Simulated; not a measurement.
# AlAs (triplet): the correlation ladder at distance Al1–As2 = 7.707 Å, cc-pVDZ

How much of the correlation energy of AlAs (triplet) does each wave-function method recover here?

Program: an electronic-structure code, Gaussian basis. Level of theory: cc-pVDZ, core rule «outside noble gas», up to 19 orbitals frozen. These are calculated values, not measurements.

To be run: UHF; CCSD(T) on ROHF; CCSD(T) on UHF; BCCD(T) on ROHF; CISD as a restricted active space (open shells left free, so some higher excitations enter); CCSDT(Q) on ROHF; CCSDT(Q) on UHF; CCSDTQ on UHF; CASSCF and MRCISD+Q, 4 electrons in 4 orbitals; CASSCF and NEVPT2, 4 electrons in 4 orbitals; CASSCF and MRCISD+Q, 8 electrons in 8 orbitals; CASSCF and NEVPT2, 8 electrons in 8 orbitals; Full CI.

2 further runs of the same task are left out: 2 for a known fault of the program. Runs told in other sessions of the task aren't counted.

### Step 1. The system

The geometry derives from a PBE0/def2-TZVP stationary point (not a proven minimum). One bond is set to the value named and the two fragments are kept rigid. No spin-orbit coupling is included. The filled d shell of As may be among the frozen orbitals whatever the setting's name suggests.

2 atoms, charge 0, spin multiplicity 3.

Atoms are counted from 1 here; the program's logs count them from 0.

No contacts short enough for the rule that draws bonds.

In the tables R marks a restricted open-shell determinant and U an unrestricted one; 'pair' is the active space of 4 electrons in 4 orbitals; 'valence' is the active space of 8 electrons in 8 orbitals; energies count from the table's Hartree-Fock row.

### Step 2. UHF

in.yaml reads:

```yaml
crystal:
  periodic: [false, false, false]
  atoms:
    - {symbol: Al, position_ang: [0.000000, 0.000000, 0.000000]}
    - {symbol: As, position_ang: [0.000000, 0.000000, 7.707000]}
basis:
  gaussian: {orbitals: cc-pVDZ}
magnetization: {spin_polarized: true, initial_magnetization: 2}
hamiltonian: {xc: hf}
output: {orbitals: {seedname: orbitals}}
```

Launch:

```
$ dft run in.yaml --threads 1 --pin off --events-out ev --progress --plain --max-ram 2560MiB --backend cpu
```

Log:

```text
Functional definition: HF
  name "HF"
  cite "Fock, Z. Phys. 61, 126 (1930) doi:10.1007/BF01340294"
  parent pbe
  exchange = exact_x
  correlation = 0
511 factors; integrals over basis functions are off by at most 8.8e-5 eV
mean field evaluation 1: about -67371.1624 eV, gradient 8.1e0 eV
mean field evaluation 2: about -67371.1628 eV, gradient 8.1e0 eV
mean field evaluation 4: about -67371.4901 eV, gradient 5.5e0 eV
mean field evaluation 8: about -67371.4903 eV, gradient 5.5e0 eV
mean field evaluation 16: about -67376.4914 eV, gradient 6.3e-5 eV
mean field evaluation 32: about -67376.4915 eV, gradient 4.8e-4 eV
mean field evaluation 64: about -67376.2320 eV, gradient 1.6e0 eV
mean field evaluation 96: about -67371.0533 eV, gradient 7.3e0 eV
mean field evaluation 128: about -67375.5866 eV, gradient 2.2e-1 eV
mean field evaluation 160: about -67374.0674 eV, gradient 1.8e0 eV
mean field evaluation 192: about -67376.4916 eV, gradient 4.5e-2 eV
mean field evaluation 224: about -67375.4818 eV, gradient 2.7e0 eV
mean field evaluation 256: about -67376.4914 eV, gradient 7.9e-4 eV
mean field -67376.49147380 eV, -2476.0403922361 hartree, gradient 2.2e-6 eV, S^2 3.015142; 5 other end points of the search recorded, 0 dependent functions left out
reference -67376.49147380 eV, -2476.0403922361 hartree; 24, 22 occupied and 21, 23 virtual orbitals, 511 factors
Total energy: -67376.49147380 eV, -2476.0403922361 hartree
```

It took 4.5 s on 1 thread of AMD EPYC 7R13, shared host.

From the report: ⟨S²⟩ of the determinant 3.015 (pure triplet: 2.00). The determinant of HF (⟨S²⟩ 3.02) is far from a pure spin state, so its energy mixes those of several spin states; that is harmless only where they are near-degenerate.

### Step 3. CCSD(T) on ROHF

in.yaml reads:

```yaml
crystal:
  periodic: [false, false, false]
  atoms:
    - {symbol: Al, position_ang: [0.000000, 0.000000, 0.000000]}
    - {symbol: As, position_ang: [0.000000, 0.000000, 7.707000]}
basis:
  gaussian: {orbitals: cc-pVDZ}
magnetization: {spin_polarized: false, initial_magnetization: 2}
correlation: {method: ccsd_t, electrons: outside_noble_gas}
```

Launched as before.

Log (excerpt; [...] marks lines left out):

```text
Functional definition: HF
  name "HF"
  cite "Fock, Z. Phys. 61, 126 (1930) doi:10.1007/BF01340294"
  parent pbe
[...]
511 factors; integrals over basis functions are off by at most 8.8e-5 eV
[...]
mean field -67373.94751361 eV, -2475.9469034233 hartree, gradient 1.5e-8 eV, S^2 2.000000; 28 other end points of the search recorded, 0 dependent functions left out
[...]
determinant -67373.94751361 eV, -2475.9469034233 hartree, with singles and doubles -67377.69353571 eV, -2476.0845671962 hartree
determinant -67373.94500808 eV, -2475.9468113468 hartree, with singles and doubles -67377.69347298 eV, -2476.0845648909 hartree
determinant -67373.94401264 eV, -2475.9467747649 hartree, with singles and doubles -67377.69292557 eV, -2476.0845447741 hartree
determinant -67373.94222661 eV, -2475.9467091298 hartree, with singles and doubles -67377.69187447 eV, -2476.0845061469 hartree
[...]
determinant -67372.12998791 eV, -2475.8801105857 hartree, with singles and doubles -67378.17787447 eV, -2476.1023663175 hartree
determinant -67372.12998791 eV, -2475.8801105857 hartree, with singles and doubles -67379.64253124 eV, -2476.1561914610 hartree
unrestricted determinant -67376.49147380 eV, -2476.0403922361 hartree, S^2 3.0151
19 core orbitals not correlated: weight in the atoms' cores, before any rotation towards them, 1.000 or more for the frozen orbitals, at most 0.000 for the correlated occupied ones
reference -67372.76133318 eV, -2475.9033120966 hartree; 5, 3 occupied and 21, 23 virtual orbitals, 511 factors
second order -4.82747873 eV of doubles, -0.12953239 eV of singles
cycle   1  -6.87998861 eV  change    3.6e-6 eV  update   3.3e-6
[...]
cycle   5  -6.87998132 eV  change    2.7e-6 eV  update   8.1e-7
perturbative correction -0.22376445 eV, -0.0082231920 hartree
WARN: these amplitudes may be one of several solutions (largest doubles amplitude 0.18, level shift 6.69 eV)
Total energy: -67379.86507895 eV, -2476.1643699386 hartree
```

Wall time 31 s (1 thread of AMD EPYC 7R13, shared host).

From the report: correlation -7.1037 eV; T1 0.417; largest double amplitude 0.18. The report flags that the cluster equations may have other roots.

### Step 4. CCSD(T) on UHF

in.yaml: that of step 3 with these lines changed.

```diff
@@ -7,3 +7,3 @@
   gaussian: {orbitals: cc-pVDZ}
-magnetization: {spin_polarized: false, initial_magnetization: 2}
+magnetization: {spin_polarized: true, initial_magnetization: 2}
 correlation: {method: ccsd_t, electrons: outside_noble_gas}
```

Same command.

Log (excerpt; [...] marks lines left out):

```text
Functional definition: HF
  name "HF"
  cite "Fock, Z. Phys. 61, 126 (1930) doi:10.1007/BF01340294"
  parent pbe
[...]
511 factors; integrals over basis functions are off by at most 8.8e-5 eV
[...]
mean field -67376.49147380 eV, -2476.0403922361 hartree, gradient 1.3e-6 eV, S^2 3.015142; 27 other end points of the search recorded, 0 dependent functions left out
determinant -67376.49147380 eV, -2476.0403922361 hartree, with singles and doubles -67379.66347566 eV, -2476.1569611543 hartree
determinant -67376.49139585 eV, -2476.0403893714 hartree, with singles and doubles -67379.66327956 eV, -2476.1569539477 hartree
determinant -67375.58833488 eV, -2476.0072024928 hartree, with singles and doubles -67378.89387167 eV, -2476.1286787294 hartree
determinant -67375.58832552 eV, -2476.0072021488 hartree, with singles and doubles -67378.89390552 eV, -2476.1286799731 hartree
[...]
determinant -67373.18161762 eV, -2475.9187572647 hartree, with singles and doubles -67375.51082763 eV, -2476.0043541538 hartree
determinant -67373.18144342 eV, -2475.9187508633 hartree, with singles and doubles -67375.51078245 eV, -2476.0043524935 hartree
determinant -67376.49147380 eV, -2476.0403922361 hartree, with singles and doubles -67379.66378520 eV, -2476.1569725297 hartree
determinant -67376.49139585 eV, -2476.0403893714 hartree, with singles and doubles -67379.66365266 eV, -2476.1569676587 hartree
19 core orbitals not correlated: weight in the atoms' cores, before any rotation towards them, 1.000 or more for the frozen orbitals, at most 0.000 for the correlated occupied ones
reference -67376.49147380 eV, -2476.0403922361 hartree; 5, 3 occupied and 21, 23 virtual orbitals, 511 factors
second order -2.32101474 eV of doubles, -0.00000000 eV of singles
cycle   1  -3.17230752 eV  change    3.9e-6 eV  update   2.0e-6
perturbative correction -0.03833386 eV, -0.0014087434 hartree
Total energy: -67379.70211518 eV, -2476.1583811305 hartree
```

Wall time 17 s (1 thread of AMD EPYC 7R13, shared host).

From the report: ⟨S²⟩ of the determinant 3.015 (pure triplet: 2.00); correlation -3.2106 eV; T1 0.009; largest double amplitude 0.11. The determinant of CCSD(T) (⟨S²⟩ 3.02) is far from a pure spin state, so its energy mixes those of several spin states; high orders of coupled cluster remove much of that, low ones don't.

### Step 5. BCCD(T) on ROHF

in.yaml reads:

```yaml
crystal:
  periodic: [false, false, false]
  atoms:
    - {symbol: Al, position_ang: [0.000000, 0.000000, 0.000000]}
    - {symbol: As, position_ang: [0.000000, 0.000000, 7.707000]}
basis:
  gaussian: {orbitals: cc-pVDZ}
magnetization: {spin_polarized: false, initial_magnetization: 2}
correlation: {method: bccd_t, electrons: outside_noble_gas}
```

Same command.

Log (excerpt; [...] marks lines left out):

```text
Functional definition: HF
  name "HF"
  cite "Fock, Z. Phys. 61, 126 (1930) doi:10.1007/BF01340294"
  parent pbe
[...]
511 factors; integrals over basis functions are off by at most 8.8e-5 eV
[...]
mean field -67373.94751361 eV, -2475.9469034233 hartree, gradient 1.5e-8 eV, S^2 2.000000; 28 other end points of the search recorded, 0 dependent functions left out
[...]
determinant -67373.94751361 eV, -2475.9469034233 hartree, with singles and doubles -67377.69353571 eV, -2476.0845671962 hartree
determinant -67373.94500808 eV, -2475.9468113468 hartree, with singles and doubles -67377.69347298 eV, -2476.0845648909 hartree
determinant -67373.94401264 eV, -2475.9467747649 hartree, with singles and doubles -67377.69292557 eV, -2476.0845447741 hartree
determinant -67373.94222661 eV, -2475.9467091298 hartree, with singles and doubles -67377.69187447 eV, -2476.0845061469 hartree
[...]
determinant -67372.12998791 eV, -2475.8801105857 hartree, with singles and doubles -67378.17787447 eV, -2476.1023663175 hartree
determinant -67372.12998791 eV, -2475.8801105857 hartree, with singles and doubles -67379.64253124 eV, -2476.1561914610 hartree
unrestricted determinant -67376.49147380 eV, -2476.0403922361 hartree, S^2 3.0151
19 core orbitals not correlated: weight in the atoms' cores, before any rotation towards them, 1.000 or more for the frozen orbitals, at most 0.000 for the correlated occupied ones
reference -67372.76133318 eV, -2475.9033120966 hartree; 5, 3 occupied and 21, 23 virtual orbitals, 511 factors
second order -4.82747873 eV of doubles, -0.12953239 eV of singles
cycle   1  -7.85804449 eV  change   -9.8e-1 eV  update   1.7e-1
[...]
cycle  20  -6.88335557 eV  change    3.3e-6 eV  update   1.7e-6
perturbative correction -0.04009997 eV, -0.0014736468 hartree
WARN: these amplitudes may be one of several solutions (largest doubles amplitude 0.11, level shift 6.69 eV)
Total energy: -67379.68478872 eV, -2476.1577443948 hartree
```

Wall time 29 s (1 thread of AMD EPYC 7R13, shared host).

From the report: correlation -6.9235 eV; largest double amplitude 0.11. The report flags that the cluster equations may have other roots.

### Step 6. CISD as a restricted active space (open shells left free, so some higher excitations enter)

in.yaml: that of step 5 with these lines changed.

```diff
@@ -8,2 +8,2 @@
 magnetization: {spin_polarized: false, initial_magnetization: 2}
-correlation: {method: bccd_t, electrons: outside_noble_gas}
+correlation: {active_space: {ras: {orbitals: [3, 2, 21], electrons: 8, max_holes: 2, max_particles: 2}, fixed_orbitals: true}}
```

Launched as before.

Log (excerpt; [...] marks lines left out):

```text
Functional definition: HF
  name "HF"
  cite "Fock, Z. Phys. 61, 126 (1930) doi:10.1007/BF01340294"
  parent pbe
[...]
511 factors; integrals over basis functions are off by at most 8.8e-5 eV
[...]
mean field -67373.94751361 eV, -2475.9469034233 hartree, gradient 1.5e-8 eV, S^2 2.000000; 22 other end points of the search recorded, 0 dependent functions left out
reference -67373.94751361 eV, -2475.9469034233 hartree; 24, 22 occupied and 21, 23 virtual orbitals, 511 factors
state -67377.65595710 eV, -2476.0831862078 hartree
Total energy: -67377.65595710 eV, -2476.0831862078 hartree
```

Wall time 12 s (1 thread of AMD EPYC 7R13, shared host).

From the report: 9,368 determinants.

### Step 7. CCSDT(Q) on ROHF

in.yaml: that of step 6 with these lines changed.

```diff
@@ -8,2 +8,2 @@
 magnetization: {spin_polarized: false, initial_magnetization: 2}
-correlation: {active_space: {ras: {orbitals: [3, 2, 21], electrons: 8, max_holes: 2, max_particles: 2}, fixed_orbitals: true}}
+correlation: {method: ccsdt_q, electrons: outside_noble_gas}
```

Launched as before.

Log (excerpt; [...] marks lines left out):

```text
Functional definition: HF
  name "HF"
  cite "Fock, Z. Phys. 61, 126 (1930) doi:10.1007/BF01340294"
  parent pbe
[...]
789 factors; integrals over basis functions are off by at most 5.1e-8 eV
[...]
mean field -67373.94751450 eV, -2475.9469034562 hartree, gradient 2.1e-10 eV, S^2 2.000000; 30 other end points of the search recorded, 0 dependent functions left out
[...]
determinant -67373.94751450 eV, -2475.9469034562 hartree, with singles and doubles -67377.69354880 eV, -2476.0845676775 hartree
determinant -67373.94500879 eV, -2475.9468113730 hartree, with singles and doubles -67377.69348395 eV, -2476.0845652944 hartree
determinant -67373.94401335 eV, -2475.9467747913 hartree, with singles and doubles -67377.69293546 eV, -2476.0845451375 hartree
determinant -67373.94222728 eV, -2475.9467091541 hartree, with singles and doubles -67377.69188914 eV, -2476.0845066860 hartree
[...]
determinant -67372.12998424 eV, -2475.8801104511 hartree, with singles and doubles -67378.17788245 eV, -2476.1023666108 hartree
determinant -67372.12998424 eV, -2475.8801104511 hartree, with singles and doubles -67379.64254174 eV, -2476.1561918467 hartree
unrestricted determinant -67376.49147578 eV, -2476.0403923088 hartree, S^2 3.0151
19 core orbitals not correlated: weight in the atoms' cores, before any rotation towards them, 1.000 or more for the frozen orbitals, at most 0.000 for the correlated occupied ones
reference -67372.76133033 eV, -2475.9033119920 hartree; 5, 3 occupied and 21, 23 virtual orbitals, 789 factors
second order -4.82750669 eV of doubles, -0.12953273 eV of singles
cycle   1  -6.87999954 eV  change    2.0e-6 eV  update   3.8e-2
[...]
cycle  27  -6.93901782 eV  change   -3.4e-7 eV  update   2.0e-7
perturbative correction -0.00696476 eV, -0.0002559502 hartree
WARN: the results are in doubt because among natural orbitals the method converges to other amplitudes
Total energy: -67379.70731291 eV, -2476.1585721434 hartree
In doubt: among natural orbitals the method converges to other amplitudes
```

Wall time 57 s (1 thread of AMD EPYC 7R13, shared host); peak memory 0.31 GiB.

From the report: correlation -6.9460 eV; T1 0.417; largest double amplitude 0.18. The program marks this result as in doubt; its last lines say why.

### Step 8. CCSDT(Q) on UHF

in.yaml: that of step 7 with these lines changed.

```diff
@@ -7,3 +7,3 @@
   gaussian: {orbitals: cc-pVDZ}
-magnetization: {spin_polarized: false, initial_magnetization: 2}
+magnetization: {spin_polarized: true, initial_magnetization: 2}
 correlation: {method: ccsdt_q, electrons: outside_noble_gas}
```

Same command.

Log (excerpt; [...] marks lines left out):

```text
Functional definition: HF
  name "HF"
  cite "Fock, Z. Phys. 61, 126 (1930) doi:10.1007/BF01340294"
  parent pbe
[...]
789 factors; integrals over basis functions are off by at most 5.1e-8 eV
[...]
mean field -67376.49147578 eV, -2476.0403923088 hartree, gradient 4.0e-6 eV, S^2 3.015142; 25 other end points of the search recorded, 0 dependent functions left out
determinant -67376.49147578 eV, -2476.0403923088 hartree, with singles and doubles -67379.66348507 eV, -2476.1569615002 hartree
determinant -67376.49139777 eV, -2476.0403894419 hartree, with singles and doubles -67379.66328889 eV, -2476.1569542908 hartree
determinant -67375.58833668 eV, -2476.0072025590 hartree, with singles and doubles -67378.89387993 eV, -2476.1286790328 hartree
determinant -67375.58832955 eV, -2476.0072022968 hartree, with singles and doubles -67378.89392324 eV, -2476.1286806244 hartree
[...]
determinant -67373.18141671 eV, -2475.9187498814 hartree, with singles and doubles -67375.51073321 eV, -2476.0043506842 hartree
determinant -67376.49147578 eV, -2476.0403923088 hartree, with singles and doubles -67379.66379444 eV, -2476.1569728692 hartree
determinant -67376.49139777 eV, -2476.0403894419 hartree, with singles and doubles -67379.66366168 eV, -2476.1569679902 hartree
19 core orbitals not correlated: weight in the atoms' cores, before any rotation towards them, 1.000 or more for the frozen orbitals, at most 0.000 for the correlated occupied ones
reference -67376.49147578 eV, -2476.0403923088 hartree; 5, 3 occupied and 21, 23 virtual orbitals, 789 factors
second order -2.32102789 eV of doubles, -0.00000000 eV of singles
cycle   1  -2.91153755 eV  change   -5.9e-1 eV  update   7.5e-2
[...]
cycle  25  -3.22554198 eV  change   -3.9e-8 eV  update   8.4e-7
perturbative correction -0.00156737 eV, -0.0000576000 hartree
Total energy: -67379.71858514 eV, -2476.1589863901 hartree
```

It took 28 s on 1 thread of AMD EPYC 7R13, shared host.

From the report: ⟨S²⟩ of the determinant 3.015 (pure triplet: 2.00); correlation -3.2271 eV; T1 0.009; largest double amplitude 0.11. The determinant of CCSDT(Q) (⟨S²⟩ 3.02) is far from a pure spin state, so its energy mixes those of several spin states; high orders of coupled cluster remove much of that, low ones don't.

### Step 9. CCSDTQ on UHF

in.yaml: that of step 8 with these lines changed.

```diff
@@ -8,2 +8,2 @@
 magnetization: {spin_polarized: true, initial_magnetization: 2}
-correlation: {method: ccsdt_q, electrons: outside_noble_gas}
+correlation: {method: ccsdtq, electrons: outside_noble_gas}
```

Launch:

```
$ dft run in.yaml --threads 2 --pin off --events-out ev --progress --plain --max-ram 15360MiB --backend cuda --devices 0, --max-vram 18GiB
```

Log (excerpt; [...] marks lines left out):

```text
Functional definition: HF
  name "HF"
  cite "Fock, Z. Phys. 61, 126 (1930) doi:10.1007/BF01340294"
  parent pbe
[...]
789 factors; integrals over basis functions are off by at most 5.1e-8 eV
[...]
mean field -67376.49147578 eV, -2476.0403923088 hartree, gradient 4.0e-6 eV, S^2 3.015142; 26 other end points of the search recorded, 0 dependent functions left out
determinant -67376.49147578 eV, -2476.0403923088 hartree, with singles and doubles -67379.66348408 eV, -2476.1569614637 hartree
determinant -67376.49139777 eV, -2476.0403894419 hartree, with singles and doubles -67379.66328836 eV, -2476.1569542711 hartree
determinant -67375.58833668 eV, -2476.0072025590 hartree, with singles and doubles -67378.89387585 eV, -2476.1286788827 hartree
determinant -67375.58832955 eV, -2476.0072022968 hartree, with singles and doubles -67378.89392073 eV, -2476.1286805322 hartree
[...]
determinant -67373.18145697 eV, -2475.9187513609 hartree, with singles and doubles -67375.51077200 eV, -2476.0043521095 hartree
determinant -67373.18141671 eV, -2475.9187498814 hartree, with singles and doubles -67375.51073231 eV, -2476.0043506510 hartree
determinant -67376.49147578 eV, -2476.0403923088 hartree, with singles and doubles -67379.66379343 eV, -2476.1569728322 hartree
determinant -67376.49139777 eV, -2476.0403894419 hartree, with singles and doubles -67379.66366083 eV, -2476.1569679590 hartree
19 core orbitals not correlated: weight in the atoms' cores, before any rotation towards them, 1.000 or more for the frozen orbitals, at most 0.000 for the correlated occupied ones
reference -67376.49147578 eV, -2476.0403923088 hartree; 5, 3 occupied and 21, 23 virtual orbitals, 789 factors
second order -2.32102789 eV of doubles, -0.00000000 eV of singles
cycle   1  -2.91153810 eV  change   -5.9e-1 eV  update   7.6e-2
[...]
cycle  75  -3.22761337 eV  change   2.7e-13 eV  update   7.3e-7
Total energy: -67379.71908915 eV, -2476.1590049124 hartree
```

Run time: 31 s. Hardware: 1 × H100 (card shared with other runs) with 2 threads of AMD EPYC 7R13, shared host; peak host memory 0.85 GiB.

From the report: ⟨S²⟩ of the determinant 3.015 (pure triplet: 2.00); correlation -3.2276 eV; T1 0.009; largest double amplitude 0.11. The determinant of CCSDTQ (⟨S²⟩ 3.02) is far from a pure spin state, so its energy mixes those of several spin states; high orders of coupled cluster remove much of that, low ones don't.

(Continued in part 2 of 2.)
